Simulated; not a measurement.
Debugging a comparison of functionals at one structure of AgRh, space group P-6m2 (the Python package of the program (0.2.0)).

The script, `xc_agrh.py`:
```python
'''One structure of AgRh under several functionals.'''

import dft


def main() -> None:
    xtal = (
        dft.Lattice.of((2.7775882, 0.0, 0.0), (-1.3887941, 2.40546194, 0.0), (0.0, 0.0, 4.808602))
        .atom('Ag', (0.0, 0.0, 0.5))
        .atom('Rh', (2 / 3, 1 / 3, 0.0))
    )

    calculation = (
        xtal.calculation()
        .basis(470)
        .kpoints(9, 9, 5)
        .occupations('Fermi-Dirac', width=0.1)
        .scf(extra_bands=-2)
        .stress()
    )

    rows = []
    for value in ['r2scan', 'revpbe', 'blyp']:
        data = calculation.functional(value).run(threads=1).report
        rows.append((value, data['free_energy_ev'] / len(data['lattice']['sites']), data['n_iterations'], sum(data['stress_gpa'][i][i] for i in range(3)) / 3, data['n_kpoints']))

    print('  functional   F/atom (eV)    iterations       P (GPa)      k-points')
    for row in rows:
        print(f'{str(row[0]):>12s}  {row[1]:12.5f}  {row[2]:12d}  {row[3]:12.3f}  {row[4]:12d}')


if __name__ == '__main__':
    main()
```

```console
$ python xc_agrh.py
Traceback (most recent call last):
  File "xc_agrh.py", line 33, in <module>
    main()
    ~~~~^^
  File "xc_agrh.py", line 24, in main
    data = calculation.functional(value).run(threads=1).report
           ~~~~~~~~~~~~~~~~~~~~~~~~~~~~~~~~~^^^^^^^^^^^
  ...
dft.RefusalError: YAML parse error: error: line 17 column 18: invalid u64
  --> <input>:17:18
   |
15 |   xc: r2scan
16 | scf:
17 |   n_extra_bands: -2
   |                  ^ invalid u64
18 |   occupations:
19 |     method: fermi_dirac
   |
$ echo $?
1
```
(Library frames cut from the traceback.)

Why does it end like this?

The fault: a negative count of extra bands. The change:

```diff
--- before
+++ after
@@ -17,3 +17,2 @@
         .occupations('Fermi-Dirac', width=0.1)
-        .scf(extra_bands=-2)
         .stress()
```

The mended script runs so:

Running `python xc_agrh.py` prints:
```text
DeckWarning: basis.ecutwfc = 470 eV is below the records' recommended 500 eV, and the density's cutoff is lower with it unless basis.ecutrho_ratio is high enough to keep the records' density cutoff: compare with a run at a higher cutoff
  functional   F/atom (eV)    iterations       P (GPa)      k-points
      r2scan   -7009.34740             8        -6.333            36
      revpbe   -7001.98266             7         1.017            36
        blyp   -7011.19810             8         7.204            36
```
(Warnings from the package without file and line.)

Caveats:
- The cutoff lies under the one recommended for these potentials in some of the runs.
- Under the recommended cutoff a pressure can be off by several GPa, even in sign.
- BLYP can be off by several per cent in the lattices of metals, and by several GPa in the pressure at a fixed cell.
- The mesh is modest for a metal, so energies can be off by several to tens of meV an atom and pressures by half a GPa or more; differences at equal mesh fare better.
- Pressure is positive in compression.
- The structure comes from a database of computed cells and needn't be a stable or known phase.
- Total energies of different functionals can't be compared; pressures, moments and gaps at this one structure can.
- Timing: 12 s on 1 thread of Arm Neoverse V1 (shared host), peak memory 0.43 GiB.

(Lines on the test bed's own set-up are left out of the output.)
